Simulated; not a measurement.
# Li3Bi: band gap under strain, part 2 of 2

Plane waves, PAW.

## Step 7: -5.8 % strain along y alone: HSE06

The input, input.yaml:

```yaml
crystal:
  lattice:
    - [0.0, 3.1576925929, 3.3506924798]
    - [3.3506924798, 0.0, 3.3506924798]
    - [3.3506924798, 3.1576925929, 0.0]
  atoms:
    - { symbol: Li, position: [0.75, 0.75, 0.75] }
    - { symbol: Li, position: [0.5, 0.5, 0.5] }
    - { symbol: Li, position: [0.25, 0.25, 0.25] }
    - { symbol: Bi, position: [0.0, 0.0, 0.0] }
kpoints:
  mp_grid: { grid: [4, 4, 4] }
  band_path:
    path:
      - [0.0, 0.0, 0.0]
      - [0.5, 0.0, 0.5]
      - [0.625, 0.25, 0.625]
      - [0.375, 0.375, 0.75]
      - [0.5, 0.5, 0.5]
      - [0.5, 0.25, 0.75]
    npoints: 1
hamiltonian:
  xc: hse06
scf:
  occupations: { method: fixed }
  n_extra_bands: 5
output:
  forces: true
  stress: true
  eigenvalues: true
```

Run with:

```
> dft run input.yaml --threads 4 --pin off --max-ram 4608MiB --backend cpu --events-out ev --progress --plain --runs-dir out
```

The log of the run, cut to the lines that bear on the results:

```text
Warning: output.stress: scf.convergence.dr2_threshold = 1e-7 eV (the SCF's general default) is looser than the 4e-10 eV advised for a printed stress (1e-10 eV for each atom of the cell: 4). What an SCF threshold leaves in a stress goes as its square root, and in the free energy as the [...]
Warning: output.stress: scf.exx.energy_threshold = 1e-6 eV is looser than the 4e-8 eV advised for a stress under a hybrid functional (1e-8 eV for each atom of the cell: 4). Every SCF of the exchange loop can meet its threshold on dr2 while the loop round them stops early: no threshold on [...]
Warning: RAYON_NUM_THREADS=4 ignored (pool sized by the plan → 4); use --threads N
scf.n_extra_bands = 5 over 12 filled bands (N_el = 24.0): the run solves 17 bands
[...]
Pseudopotentials: kind: paw
Pseudopotential: Li, paw, valence charge 3, recommended cutoff 420 eV (normal), Li.paw
Pseudopotential: Bi, paw, valence charge 15, recommended cutoff 420 eV (normal), Bi.paw
Functional definition: HSE06
[...]
davidson cushion auto → on  (no smearing: the cushion is to keep the highest requested band from converging to the state above it; pin scf.eigensolver.cushion to override)
[...]
hybrid outer 2: dexx = +7.193e-8 eV, tail = 2.91e-8 eV, Δε = 2.73e-3 eV (about 2.02e-4 eV left of the loop's levels)
NSCF: frozen V_eff on 6 k-points
hybrid SCF converged: 2 outer / 9 inner (+4 warm-up), last move |dexx| = 7.19e-8 eV, tail = 2.91e-8 eV
Stability not checked: this state was not tested for a lower state beside it, because the functional holds exact exchange (a hybrid, or Hartree-Fock), whose exchange loop this test does not read (fock_operator; see scf.lower_state_search)
Free energy (F): -13016.940693 eV
Frozen-core exchange: fock
[...]
E sigma→0 (E₀):  -13016.940693 eV
Fermi energy:    6.353685 eV
[...]
--- Forces (eV/Å), atoms counted from 1 ---
  atom   1  Li    -0.00000000     0.00000000    -0.00000000
  atom   2  Li     0.00000000     0.00000000     0.00000000
  atom   3  Li    -0.00000000     0.00000000     0.00000000
  atom   4  Bi     0.00000000    -0.00000000     0.00000000
[...]
--- Stress (GPa, compression-positive) ---
        1.123879       0.000000       0.000000
        0.000000       2.511690       0.000000
        0.000000      -0.000000       1.123879
  P = ⅓ Tr σ = 1.5865 GPa (15.865 kbar)
--- Band table (eV; the first three rows and the last of 13) ---
  k-point 0: bands = ["-44.2817", "-43.4319", "-43.4211", "-17.3945", "-17.3897", "-17.3897", "-17.3701", "-17.3656", "-5.5694", "6.2270", "6.3537", "6.3537", "8.2427", "9.7546", "9.9171", "9.9171", "11.3642"]
[...]
```

Wall time 33 s (4 threads of Arm Neoverse N1, shared host); peak memory 0.92 GiB.

Gap with HSE06: 0.67 eV, valence top at Γ, conduction bottom at X. Least direct gap: 1.89 eV.

## Step 8: +5.1 % strain along x alone: PBE

The symmetry is I4/mmm (No. 139, tetragonal); a = 4.739 Å, c = 7.045 Å in the conventional setting, 19.77 Å³ an atom. Li has 8 Li at 2.95–3.35 Å and 4 Bi at 2.95 Å; Li has 8 Li at 2.95 Å and 4 Bi at 3.35 Å; Bi has 12 Li at 2.95–3.35 Å.

The input, input.yaml:

```yaml
crystal:
  lattice:
    - [0.0, 3.3506924798, 3.3506924798]
    - [3.522583004, 0.0, 3.3506924798]
    - [3.522583004, 3.3506924798, 0.0]
  atoms:
    - { symbol: Li, position: [0.75, 0.75, 0.75] }
    - { symbol: Li, position: [0.5, 0.5, 0.5] }
    - { symbol: Li, position: [0.25, 0.25, 0.25] }
    - { symbol: Bi, position: [0.0, 0.0, 0.0] }
kpoints:
  mp_grid: { grid: [6, 6, 6] }
  band_path:
    path:
      - [0.0, 0.0, 0.0]
      - [0.5, 0.0, 0.5]
      - [0.625, 0.25, 0.625]
      - [0.375, 0.375, 0.75]
      - [0.5, 0.5, 0.5]
      - [0.5, 0.25, 0.75]
      - [0.0, -0.106771, 0.106771]
    npoints: 1
hamiltonian:
  xc: pbe
scf:
  occupations: { method: fermi_dirac, width: 0.02 }
  n_extra_bands: 5
output:
  forces: true
  stress: true
  eigenvalues: true
```

Run with:

```
> dft run input.yaml --threads 4 --pin off --max-ram 4608MiB --backend cpu --events-out ev --progress --plain --runs-dir out
```

The log of the run:

```text
Warning: RAYON_NUM_THREADS=4 ignored (pool sized by the plan → 4); use --threads N
scf.n_extra_bands = 5 over 12 filled bands (N_el = 24.0): the run solves 17 bands
[... 9 set-up lines as earlier in the session ...]
Crystal: 4 atoms, lattice volume = 79.097 Å³
Basis set: ecut = 420 eV, 1515 PW (Γ), exchange–correlation on 64×72×72 points (8 copies of the dense FFT grid, shifted against one another)
Bands: 17, of which v1, the nominal top of the filled ones, is band 12 counted from 1 (11 counted from 0)
[... 1 set-up line as earlier in the session ...]
Space group: I4/mmm (ITA 139), of the structure as read, at distance tolerance 4.3e-5 Å
k-points: 30 of 216
[... 8 set-up lines as earlier in the session ...]
SCF iter   1: F=—  HF=-13012.771928 eV  |F-HF|=—  |Δ(HF+E_count)|=         —  Δρ=1.64e-3  dr2=4.65e-3  ethr=1.77e-3  ⟨swp⟩=5.9  Hψ=2350  notcnv=0
preconditioner: auto → none  [insulator: Δε(μ)=0.257 eV  Ē_g=7.815 eV  σ=0.020 eV  W_gap=1.00  n_scr=14 (ndim 8)  ℏωp=11.8 eV  f_vac=0.000  D(μ)=0.00/eV (n_scr^D=0)  ε∞_Penn≈3.3]
SCF iter   2: F=—  HF=-13012.769248 eV  |F-HF|=—  |Δ(HF+E_count)|=   2.68e-3  Δρ=6.04e-4  dr2=5.79e-4  ethr=1.94e-5  ⟨swp⟩=2.1  Hψ=996  notcnv=0  defer=28
SCF iter   3: F=—  HF=-13012.769199 eV  |F-HF|=—  |Δ(HF+E_count)|=   4.93e-5  Δρ=2.24e-4  dr2=9.06e-5  ethr=2.41e-6  ⟨swp⟩=2.8  Hψ=793  notcnv=0  defer=28
SCF iter   4: F=—  HF=-13012.769191 eV  |F-HF|=—  |Δ(HF+E_count)|=   7.50e-6  Δρ=1.02e-4  dr2=1.41e-5  ethr=3.78e-7  ⟨swp⟩=2.0  Hψ=752  notcnv=0  defer=28
SCF iter   5: F=—  HF=-13012.769187 eV  |F-HF|=—  |Δ(HF+E_count)|=   4.16e-6  Δρ=3.85e-5  dr2=2.93e-6  ethr=5.87e-8  ⟨swp⟩=2.7  Hψ=771  notcnv=0  defer=28
SCF iter   6: F=—  HF=-13012.769186 eV  |F-HF|=—  |Δ(HF+E_count)|=   1.05e-6  Δρ=7.56e-6  dr2=1.07e-7  ethr=1.22e-8  ⟨swp⟩=3.0  Hψ=755  notcnv=0  defer=28
SCF iter   7: F=-13012.769186 eV  HF=-13012.769186 eV  |F-HF|=6.26e-10  |Δ(HF+E_count)|=   3.70e-8  Δρ=6.83e-7  dr2=7.66e-10  ethr=4.17e-10  ⟨swp⟩=8.7  Hψ=2058  notcnv=0
SCF 1 converged in 7 iterations: F = -13012.769186 eV  dr2 = 7.66e-10
NSCF: frozen V_eff on 7 k-points
SCF converged after 7 iterations
Free energy (F): -13012.769186 eV
Harris-Foulkes:  -13012.769186 eV  (|F-HF|=6.26e-10)
Internal energy: -13012.769183 eV  (E = F + TS)
E sigma→0 (E₀):  -13012.769185 eV
Entropy (-TS):   -0.000003 eV (-0.001 meV/atom)
Fermi energy:    5.764952 eV
--- Per-component energies (eV) ---
  E_band       = -395.935039
  E_kinetic    = 368.861751
  E_local      = -2090.573999  (includes V_loc(G=0)·N_el)
  E_nonlocal   = 457.824961
  E_hartree    = 689.131464
  E_xc         = -182.570461
  E_vxc        = -184.933245  (∫ρ·V_xc dr)
  E_paw        = -10727.336189  (= ΣΔE_a)
  E_vpaw       = -325.378185  (= ΣTr[D̂ρ^β])
  E_aug_tail   = -0.000399  (compensation charges beyond the density's cutoff)
  E_ewald      = -1528.106311
  E_smearing   = -0.000003  (= −TS)
  E_closure    = 0.000000  (closes the sum)
  Σ components = -13012.769186   (vs F -13012.769186, Δ=0.00e0)
--- Forces (eV/Å), atoms counted from 1 ---
  atom   1  Li     0.00000000     0.00000000     0.00000000
  atom   2  Li     0.00000000    -0.00000000    -0.00000000
  atom   3  Li     0.00000000     0.00000000    -0.00000000
  atom   4  Bi     0.00000000    -0.00000000    -0.00000000
  max |Σ_I F_I| component: 2.37e-30 eV/Å
--- Stress (GPa, compression-positive) ---
       -1.482160       0.000000       0.000000
        0.000000      -0.810836      -0.000000
        0.000000       0.000000      -0.810836
  P = ⅓ Tr σ = -1.0346 GPa (-10.346 kbar)
--- Band table (eV; the first three rows and the last of 30) ---
  k-point 0: bands = ["-41.5797", "-40.8193", "-40.8139", "-16.2337", "-16.2337", "-16.2277", "-16.2161", "-16.2097", "-4.9352", "5.5925", "5.5925", "5.6146", "6.3583", "8.4855", "8.4855", "8.6084", "9.5335"]
  k-point 1: bands = ["-41.5796", "-40.8189", "-40.8143", "-16.2331", "-16.2329", "-16.2266", "-16.2158", "-16.2098", "-4.8397", "3.9721", "5.3528", "5.4252", "7.0706", "8.5519", "8.8255", "9.5276", "9.7593"]
  k-point 2: bands = ["-41.5795", "-40.8180", "-40.8153", "-16.2318", "-16.2313", "-16.2247", "-16.2149", "-16.2100", "-4.6275", "2.4768", "4.9914", "5.2014", "7.0674", "7.9541", "8.2610", "10.4739", "10.9156"]
  k-point 29: bands = ["-41.5794", "-40.8169", "-40.8164", "-16.2324", "-16.2292", "-16.2184", "-16.2142", "-16.2113", "-4.3237", "2.6084", "3.1089", "3.3223", "6.9183", "9.1461", "9.4006", "11.1444", "12.8483"]
```

Wall time 1.7 s (4 threads of Arm Neoverse N1, shared host); peak memory 0.37 GiB.

PBE gives an indirect gap of 0.28 eV, from (0.00, -0.11, 0.11) to X; the least direct gap is 0.74 eV.

Band energies at the special points (eV, zero at the top of v, the last band that the electrons fill by count):

| point | v−1 | v | c | c+1 |
| --- | --- | --- | --- | --- |
| Γ | -0.05 | -0.02 | 0.72 | 2.85 |
| X | -2.21 | -2.09 | 0.28 | 2.68 |
| U | -2.87 | -1.79 | 1.03 | 3.85 |
| K | -2.87 | -1.79 | 1.03 | 3.85 |
| L | -0.79 | -0.51 | 1.36 | 2.06 |
| W | -2.80 | -2.38 | 1.98 | 2.86 |

## Step 9: +5.1 % strain along x alone: r2SCAN

Edit input.yaml of step 8 so:

```diff
@@ -23,5 +23,5 @@
 hamiltonian:
-  xc: pbe
+  xc: r2scan
 scf:
-  occupations: { method: fermi_dirac, width: 0.02 }
+  occupations: { method: fixed }
   n_extra_bands: 5
```

Run with:

```
> dft run input.yaml --threads 4 --pin off --max-ram 4608MiB --backend cpu --events-out ev --progress --plain --runs-dir out
```

The log of the run, cut to the lines that bear on the results:

```text
Warning: RAYON_NUM_THREADS=4 ignored (pool sized by the plan → 4); use --threads N
scf.n_extra_bands = 5 over 12 filled bands (N_el = 24.0): the run solves 17 bands
[...]
[... 4 set-up lines as earlier in the session ...]
[...]
Crystal: 4 atoms, lattice volume = 79.097 Å³
Basis set: ecut = 500 eV, 1997 PW (Γ), exchange–correlation on 144×144×144 points (64 copies of the dense FFT grid, shifted against one another)
Bands: 17, of which v1, the nominal top of the filled ones, is band 12 counted from 1 (11 counted from 0)
[... 2 set-up lines as earlier in the session ...]
k-points: 30 of 216
[...]
NSCF: frozen V_eff on 7 k-points
SCF converged after 6 iterations
Free energy (F): -13028.926925 eV
[...]
E sigma→0 (E₀):  -13028.926925 eV
Fermi energy:    5.488715 eV
[...]
--- Forces (eV/Å), atoms counted from 1 ---
  atom   1  Li    -0.00000000     0.00000000     0.00000000
  atom   2  Li     0.00000000     0.00000000    -0.00000000
  atom   3  Li    -0.00000000     0.00000000    -0.00000000
  atom   4  Bi     0.00000000     0.00000000    -0.00000000
[...]
--- Stress (GPa, compression-positive) ---
       -1.834983       0.000000       0.000000
        0.000000      -1.061073       0.000000
        0.000000      -0.000000      -1.061073
  P = ⅓ Tr σ = -1.3190 GPa (-13.190 kbar)
--- Band table (eV; the first three rows and the last of 30) ---
  k-point 0: bands = ["-43.3505", "-42.4610", "-42.4554", "-16.8996", "-16.8996", "-16.8935", "-16.8797", "-16.8740", "-5.4349", "5.4718", "5.4718", "5.4887", "6.7923", "8.8272", "8.8272", "8.9530", "10.1386"]
[...]
```

Wall time 3.8 s (4 threads of Arm Neoverse N1, shared host); peak memory 0.58 GiB.

Gap with r2SCAN: 0.66 eV, valence top at (0.00, -0.11, 0.11), conduction bottom at X. Least direct gap: 1.30 eV.

Stress along x, y, z: -1.83, -1.06, -1.06 GPa (compression positive).

## Step 10: +5.1 % strain along x alone: HSE06

Edit input.yaml of step 9 so:

```diff
@@ -11,3 +11,3 @@
 kpoints:
-  mp_grid: { grid: [6, 6, 6] }
+  mp_grid: { grid: [4, 4, 4] }
   band_path:
@@ -23,3 +23,3 @@
 hamiltonian:
-  xc: r2scan
+  xc: hse06
 scf:
```

Run with:

```
> dft run input.yaml --threads 4 --pin off --max-ram 4608MiB --backend cpu --events-out ev --progress --plain --runs-dir out
```

The log of the run, cut to the lines that bear on the results:

```text
Warning: output.stress: scf.convergence.dr2_threshold = 1e-7 eV (the SCF's general default) is looser than the 4e-10 eV advised for a printed stress (1e-10 eV for each atom of the cell: 4). What an SCF threshold leaves in a stress goes as its square root, and in the free energy as the [...]
Warning: output.stress: scf.exx.energy_threshold = 1e-6 eV is looser than the 4e-8 eV advised for a stress under a hybrid functional (1e-8 eV for each atom of the cell: 4). Every SCF of the exchange loop can meet its threshold on dr2 while the loop round them stops early: no threshold on [...]
Warning: RAYON_NUM_THREADS=4 ignored (pool sized by the plan → 4); use --threads N
scf.n_extra_bands = 5 over 12 filled bands (N_el = 24.0): the run solves 17 bands
[...]
[... 4 set-up lines as earlier in the session ...]
[...]
davidson cushion auto → on  (no smearing: the cushion is to keep the highest requested band from converging to the state above it; pin scf.eigensolver.cushion to override)
[...]
hybrid outer 2: dexx = +1.056e-7 eV, tail = 1.25e-8 eV, Δε = 3.40e-3 eV (about 1.62e-4 eV left of the loop's levels)
NSCF: frozen V_eff on 7 k-points
hybrid SCF converged: 2 outer / 10 inner (+4 warm-up), last move |dexx| = 1.06e-7 eV, tail = 1.25e-8 eV
Stability not checked: this state was not tested for a lower state beside it, because the functional holds exact exchange (a hybrid, or Hartree-Fock), whose exchange loop this test does not read (fock_operator; see scf.lower_state_search)
Free energy (F): -13016.934289 eV
Frozen-core exchange: fock
[...]
E sigma→0 (E₀):  -13016.934289 eV
Fermi energy:    5.322712 eV
[...]
--- Forces (eV/Å), atoms counted from 1 ---
  atom   1  Li     0.00000000     0.00000000     0.00000000
  atom   2  Li     0.00000000    -0.00000000    -0.00000000
  atom   3  Li    -0.00000000     0.00000000    -0.00000000
  atom   4  Bi     0.00000000     0.00000000    -0.00000000
[...]
--- Stress (GPa, compression-positive) ---
       -2.180658       0.000000       0.000000
        0.000000      -1.431321       0.000000
        0.000000      -0.000000      -1.431321
  P = ⅓ Tr σ = -1.6811 GPa (-16.811 kbar)
--- Band table (eV; the first three rows and the last of 13) ---
  k-point 0: bands = ["-45.4266", "-44.5424", "-44.5357", "-18.2930", "-18.2930", "-18.2875", "-18.2766", "-18.2704", "-6.1773", "5.2914", "5.2914", "5.3227", "6.6223", "8.7649", "8.7649", "8.8876", "9.9930"]
[...]
```

It took 39 s on 4 threads of Arm Neoverse N1, shared host; peak memory 1 GiB.

HSE06 gives an indirect gap of 0.70 eV, from (0.00, -0.11, 0.11) to X; the least direct gap is 1.30 eV.

## Step 11: Gaps side by side

What follows sums up all 2 parts. Changes of volume or cell count from the first structure of part 1.

Least gap in eV (negative: overlap), with the change from the unstrained cell in brackets:

```
                      state  volume change (%)           PBE        r2SCAN         HSE06
                  no strain               +0.0          0.37          0.76          0.81
-5.8 % strain along y alone               -5.8  0.23 (-0.14)  0.61 (-0.15)  0.67 (-0.14)
+5.1 % strain along x alone               +5.1  0.28 (-0.09)  0.66 (-0.10)  0.70 (-0.11)
```

In words: With HSE06, of the states in the table -5.8 % strain along y alone shifts the gap most, by -0.141 eV. PBE and HSE06 differ by 0.44 eV on the unstrained gap, and by at most 0.02 eV on its change: PBE follows the response to strain far better than the gap itself. Spin-orbit coupling is left out of the table, though the cell holds Bi (Z = 83); in an element this heavy it can shift bands and gaps by tenths of an eV.
